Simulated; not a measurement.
# YIn3: stress in a strained cell

YIn3 is deformed so: equal xx and yy strain of +2 %. What stress and forces result, by LAPW, PAW and all-electron datasets made for the crystal?

Computed with an electronic-structure code (DFT PBEsol, scalar-relativistic, unless a step's input says otherwise).

### Step 1. The structure to begin with

Symmetry: Pm-3m, No. 221, cubic system. The conventional cell has a = 4.600 Å, b = 4.600 Å, c = 4.600 Å, α = 90.00°, β = 90.00°, γ = 90.00°. Y (site symmetry m-3m) has 12 In at 3.25 Å as nearest neighbours. In (site symmetry 4/mmm) is surrounded by 4 Y at 3.25 Å and 8 In at 3.25 Å.

Structure file:

```
CELL_PARAMETERS angstrom
4.60000 0.00000 0.00000
0.00000 4.60000 0.00000
0.00000 0.00000 4.60000
ATOMIC_POSITIONS crystal
Y 0.00000 0.00000 0.00000
In 0.00000 0.50000 0.50000
In 0.50000 0.00000 0.50000
In 0.50000 0.50000 0.00000
```

Atoms are numbered in the order of the input: Y1, In2, In3, In4.

### Step 2. The deformed structure

Space group Pm-3m before, P4/mmm after.

### Step 3. LAPW, all electrons

File input.yaml:

```yaml
crystal:
  lattice:
    - [4.692, 0.0, 0.0]
    - [0.0, 4.692, 0.0]
    - [0.0, 0.0, 4.6]
  atoms:
    - { symbol: "Y", position: [0.0, 0.0, 0.0] }
    - { symbol: In, position: [0.0, 0.5, 0.5] }
    - { symbol: In, position: [0.5, 0.0, 0.5] }
    - { symbol: In, position: [0.5, 0.5, 0.0] }
kpoints:
  mp_grid: { grid: [8, 8, 8] }
  band_path:
    path:
      - [0.0, 0.0, 0.0]
      - [0.0, 0.5, 0.0]
      - [0.5, 0.5, 0.0]
      - [0.0, 0.0, 0.0]
      - [0.0, 0.0, 0.5]
      - [0.0, 0.5, 0.5]
      - [0.5, 0.5, 0.5]
      - [0.0, 0.0, 0.5]
      - [0.0, 0.5, 0.0]
    npoints: 5
scf:
  occupations: { method: fermi_dirac, width: 0.08 }
hamiltonian:
  xc: pbesol
  pseudopotentials: { kind: all_electron, lapw: { basis_error: 0.001 } }
output:
  forces: true
  stress: true
  eigenvalues: true
```

Started as:

```bash
> dft run input.yaml --threads 1 --pin off --max-ram 4096MiB --backend cpu --events-out ev --progress --plain --runs-dir out
```

Log, shortened:

```text
LAPW: plane waves up to 6.764 Å⁻¹, error target 1.0e-3 eV per atom; small_component_spin mean_spin; Y in spheres of 1.643 Å, 21 of its electrons in bands, Dirac shells []; In in spheres of 1.643 Å, 21 of its electrons in bands, Dirac shells []
[...]
Pseudopotentials: kind: all_electron
Pseudopotential: Y, LAPW, valence charge 21, Koelling and Harmon's equation, gaussian nucleus
Pseudopotential: In, LAPW, valence charge 21, Koelling and Harmon's equation, gaussian nucleus
Functional definition: PBEsol
[...]
Crystal: 4 atoms, lattice volume = 101.268 Å³
Basis set: ecut = 174.29696893485328 eV, 505 PW (Γ), exchange–correlation at level 2
Bands: 51, of which v1, the nominal top of the filled ones, is band 42 counted from 1 (41 counted from 0)
Symmetry: 16 space group operations
Space group: P4/mmm (ITA 123), of the structure as read, at distance tolerance 4.7e-5 Å
k-points: 75 of 512
[...]
SCF iter   1: F=—  HF=-571988.636930 eV  |F-HF|=—  |Δ(HF+E_count)|=         —  Δρ=1.05e-2  dr2=2.58e-1  ethr=3.07e-4  ⟨swp⟩=2.9  Hψ=24455  notcnv=0
[...]
the basis was enlarged: its passes take 124.2 KiB over the memory plan, 1 of 1 planned eigensolver slots
[...]
SCF iter  11: F=-571988.341934 eV  HF=-571988.341934 eV  |F-HF|=7.70e-8  |Δ(HF+E_count)|=   5.77e-8  Δρ=4.76e-6  dr2=6.05e-8  ethr=1.99e-10  ⟨swp⟩=2.0  Hψ=11812  notcnv=0
[...]
NSCF: frozen V_eff on 41 k-points
SCF converged after 11 iterations
Free energy (F): -571988.341934 eV
[...]
E sigma→0 (E₀):  -571988.326234 eV
Entropy (-TS):   -0.031401 eV (-7.850 meV/atom)
Fermi energy:    14.099708 eV
[...]
--- Forces (eV/Å), atoms counted from 1 ---
  atom   1  Y     -0.00000000    -0.00000000     0.00000000
  atom   2  In     0.00000000     0.00000000     0.00000000
  atom   3  In    -0.00000000    -0.00000000     0.00000000
  atom   4  In     0.00000000     0.00000000     0.00000000
[...]
--- Stress (GPa, compression-positive) ---
       -3.671535       0.000000       0.000000
        0.000000      -3.671535       0.000000
        0.000000       0.000000      -2.639194
  P = ⅓ Tr σ = -3.3274 GPa (-33.274 kbar)
--- Band table (eV; the first three rows and the last of 75) ---
[...]
```

It took 78 s on 1 thread of Arm Neoverse V2, shared host; peak memory 0.68 GiB.

This run gives: pressure -3.33 GPa; no gap.

### Step 4. PAW with frozen cores

File input.yaml:

```yaml
crystal:
  lattice:
    - [4.692, 0.0, 0.0]
    - [0.0, 4.692, 0.0]
    - [0.0, 0.0, 4.6]
  atoms:
    - { symbol: "Y", position: [0.0, 0.0, 0.0] }
    - { symbol: In, position: [0.0, 0.5, 0.5] }
    - { symbol: In, position: [0.5, 0.0, 0.5] }
    - { symbol: In, position: [0.5, 0.5, 0.0] }
kpoints:
  mp_grid: { grid: [8, 8, 8] }
scf:
  occupations: { method: fermi_dirac, width: 0.08 }
hamiltonian:
  xc: pbesol
  pseudopotentials: { kind: paw }
output:
  forces: true
  stress: true
  eigenvalues: true
  efg: { contact_densities: true }
  write_density: true
  write_potential: true
  elf: true
  volumetric_format: npy
```

Started as:

```bash
> dft run input.yaml --threads 1 --pin off --max-ram 4096MiB --backend cpu --events-out ev --progress --plain --runs-dir out
```

Log, shortened:

```text
Y, In: output.efg is read without spin–orbit coupling, which moves field gradients at and beside such atoms by some per cent and up to a factor of two; PAW files take it under magnetization.noncollinear and magnetization.spin_orbit
[...]
Pseudopotentials: kind: paw
Pseudopotential: Y, paw, valence charge 11, recommended cutoff 420 eV (normal)
Pseudopotential: In, paw, valence charge 13, recommended cutoff 420 eV (normal)
[... 1 set-up line as earlier in the session ...]
[...]
Crystal: 4 atoms, lattice volume = 101.268 Å³
Basis set: ecut = 420 eV, 1959 PW (Γ), exchange–correlation on 64×64×64 points (8 copies of the dense FFT grid, shifted against one another)
Bands: 30, of which v1, the nominal top of the filled ones, is band 25 counted from 1 (24 counted from 0)
[... 2 set-up lines as earlier in the session ...]
k-points: 75 of 512
[...]
--- Stress (GPa, compression-positive) ---
       -3.679091       0.000000       0.000000
        0.000000      -3.679091       0.000000
        0.000000       0.000000      -2.646542
  P = ⅓ Tr σ = -3.3349 GPa (-33.349 kbar)
--- PAW observables at the nuclei: V_zz in 10²¹ V/m², potentials from the cell's mean, atoms counted from 1 ---
  atom   1  Y  V_zz =    -0.676136   η = 0.0000   by run symmetry: allowed
            electrostatic potential = -5717.383856 V   contact ρ = 443144.249449 e/Å³
  atom   2  In V_zz =   +11.242193   η = 0.0332   by run symmetry: allowed
            electrostatic potential = -7940.929756 V   contact ρ = 1131395.344849 e/Å³
  atom   3  In V_zz =   +11.242193   η = 0.0332   by run symmetry: allowed
            electrostatic potential = -7940.929756 V   contact ρ = 1131395.344849 e/Å³
  atom   4  In V_zz =   +10.319218   η = 0.0000   by run symmetry: allowed
            electrostatic potential = -7940.911762 V   contact ρ = 1131394.382510 e/Å³
--- Band table (eV; the first three rows and the last of 75) ---
[...]
```

Wall time 14 s (1 thread of Arm Neoverse V2, shared host); peak memory 0.52 GiB.

In short: pressure -3.33 GPa; no gap; Vzz Y1 -0.68 (η = 0.00), In2 11.24 (η = 0.03), In4 10.32 (η = 0.00) (10²¹ V/m²).

Density in a lattice plane of the grid's cell (edges 4.69 and 4.60 Å, at 0.000 of the third edge), which holds Y and In.

Values in e/Å³, 12 rows by 12 columns:
```
 3.61  2.97  0.99  0.19  0.09  0.09  0.09  0.09  0.09  0.19  0.99  2.97
 1.55  1.07  0.36  0.14  0.12  0.13  0.13  0.13  0.12  0.14  0.36  1.07
 0.29  0.22  0.14  0.14  0.18  0.26  0.31  0.26  0.18  0.14  0.14  0.22
 0.09  0.10  0.12  0.18  0.38  1.02  1.64  1.02  0.38  0.18  0.12  0.10
 0.08  0.09  0.12  0.24  0.90  4.11  7.30  4.11  0.90  0.24  0.12  0.09
 0.08  0.09  0.13  0.28  1.34  6.80 12.44  6.80  1.34  0.28  0.13  0.09
 0.08  0.09  0.12  0.24  0.90  4.11  7.30  4.11  0.90  0.24  0.12  0.09
 0.09  0.10  0.12  0.18  0.38  1.02  1.64  1.02  0.38  0.18  0.12  0.10
 0.29  0.22  0.14  0.14  0.18  0.26  0.31  0.26  0.18  0.14  0.14  0.22
 1.55  1.07  0.36  0.14  0.12  0.13  0.13  0.13  0.12  0.14  0.36  1.07
 3.61  2.97  0.99  0.19  0.09  0.09  0.09  0.09  0.09  0.19  0.99  2.97
 3.12  3.64  1.44  0.23  0.09  0.08  0.08  0.08  0.09  0.23  1.44  3.64
```
Columns run along the first of these edges and rows up along the second, over one cell in 12 and 12 even steps from the bottom left corner. Atoms in the plane (fractional): Y at (0.00, 0.00), In at (0.50, 0.50).

ELF in the same plane.

Ten even steps from ' ' (0.00) to '@' (0.85):
```
**##@@@@@@++..  ..::::------::::..  ..++@@@@@@##
@@@@@@@@##--......::----------::......--##@@@@@@
@@@@@@##==::....::--==========--::....::==##@@@@
##**++--::....::--======--======--::....::--++**
::::........--====--------------====--........::
    ....::--====------------------====--::....  
......::--====--------::::::--------====--::....
::::::--====------::..      ..::------====--::::
::----======------..          ..------======----
------======------..          ..------======----
::----======------..          ..------======----
::::::--====------::..      ..::------====--::::
......::--====--------::::::--------====--::....
    ....::--====------------------====--::....  
::::........--====--------------====--........::
##**++--::....::--======--======--::....::--++**
@@@@@@##==::....::--==========--::....::==##@@@@
@@@@@@@@##--......::----------::......--##@@@@@@
**##@@@@@@++..  ..::::------::::..  ..++@@@@@@##
--**@@@@@@**..    ..::::--::::..    ..**@@@@@@**
```
Columns run along the first of these edges and rows up along the second, over one cell in 24 and 20 even steps from the bottom left corner. Atoms in the plane (fractional): Y at (0.00, 0.00), In at (0.50, 0.50).

Both are smooth fields of the valence electrons: close to the nuclei they are not physical.

### Step 5. Datasets made for this crystal

input.yaml, as its differences from that of step 4:

```diff
@@ -16,3 +16,3 @@
   xc: pbesol
-  pseudopotentials: { kind: paw }
+  pseudopotentials: { kind: all_electron, datasets: crystal }
 output:
@@ -22,5 +22 @@
   efg: { contact_densities: true }
-  write_density: true
-  write_potential: true
-  elf: true
-  volumetric_format: npy
```

Started as:

```bash
> dft run input.yaml --threads 1 --pin off --max-ram 4096MiB --backend cpu --events-out ev --progress --plain --runs-dir out
```

Log, shortened:

```text
[...]
Y, In: output.efg is read without spin–orbit coupling, which moves field gradients at and beside such atoms by some per cent and up to a factor of two; PAW files take it under magnetization.noncollinear and magnetization.spin_orbit
[...]
[... 1 set-up line as earlier in the session ...]
Pseudopotential: Y, paw, valence charge 11, recommended cutoff 260 eV (normal), Koelling and Harmon's equation, gaussian nucleus
Pseudopotential: In, paw, valence charge 13, recommended cutoff 260 eV (normal), Koelling and Harmon's equation, gaussian nucleus
[... 1 set-up line as earlier in the session ...]
[...]
Crystal: 4 atoms, lattice volume = 101.268 Å³
Basis set: ecut = 260 eV, 957 PW (Γ), exchange–correlation on 50×50×50 points (8 copies of the dense FFT grid, shifted against one another)
Bands: 30, of which v1, the nominal top of the filled ones, is band 25 counted from 1 (24 counted from 0)
[...]
--- Stress (GPa, compression-positive) ---
       -3.672794       0.000000       0.000000
        0.000000      -3.672794       0.000000
        0.000000       0.000000      -2.640442
  P = ⅓ Tr σ = -3.3287 GPa (-33.287 kbar)
--- PAW observables at the nuclei: V_zz in 10²¹ V/m², potentials from the cell's mean, atoms counted from 1 ---
  atom   1  Y  V_zz =    -0.669034   η = 0.0000   by run symmetry: allowed
            electrostatic potential = -5715.502944 V   contact ρ = 443209.073650 e/Å³
  atom   2  In V_zz =   +11.290760   η = 0.0335   by run symmetry: allowed
            electrostatic potential = -7939.025750 V   contact ρ = 1131325.415544 e/Å³
  atom   3  In V_zz =   +11.290760   η = 0.0335   by run symmetry: allowed
            electrostatic potential = -7939.025750 V   contact ρ = 1131325.415546 e/Å³
  atom   4  In V_zz =   +10.369777   η = 0.0000   by run symmetry: allowed
            electrostatic potential = -7939.008010 V   contact ρ = 1131324.463822 e/Å³
--- Band table (eV; the first three rows and the last of 75) ---
[... band rows left out ...]
[...]
```

It took 25 s on 1 thread of Arm Neoverse V2, shared host; peak memory 0.74 GiB.

This run gives: pressure -3.33 GPa; no gap; Vzz Y1 -0.67 (η = 0.00), In2 11.29 (η = 0.03), In4 10.37 (η = 0.00) (10²¹ V/m²).

### Step 6. Side by side

Stress (GPa, compression positive):

| method | xx | yy | zz | yz | xz | xy |
| --- | --- | --- | --- | --- | --- | --- |
| LAPW | -3.67 | -3.67 | -2.64 | 0.00 | 0.00 | 0.00 |
| PAW | -3.68 | -3.68 | -2.65 | 0.00 | 0.00 | 0.00 |
| crystal datasets | -3.67 | -3.67 | -2.64 | 0.00 | 0.00 | 0.00 |

| method | pressure (GPa) | Vzz Y1 (10²¹ V/m²) | Vzz In2 (10²¹ V/m²) | Vzz In4 (10²¹ V/m²) | SCF cycles, all passes |
| --- | --- | --- | --- | --- | --- |
| LAPW | -3.33 | – | – | – | 11 |
| PAW | -3.33 | -0.68 | 11.24 | 10.32 | 6 |
| crystal datasets | -3.33 | -0.67 | 11.29 | 10.37 | 9 |

### Step 7. What came out

| quantity | value |
| --- | --- |
| pressure | LAPW -3.33, PAW -3.33, crystal datasets -3.33 GPa |
| largest shear or deviatoric stress (LAPW) | 0.69 GPa |

The largest part of the stress beyond the pressure is 0.69 GPa in size, in the zz component; the atoms are carried along and not relaxed. No run of the undeformed cell stands beside it, so the pressure holds what the given cell had before the change. PAW: stress within 0.01 GPa of LAPW. Crystal datasets: stress within 0.01 GPa of LAPW.
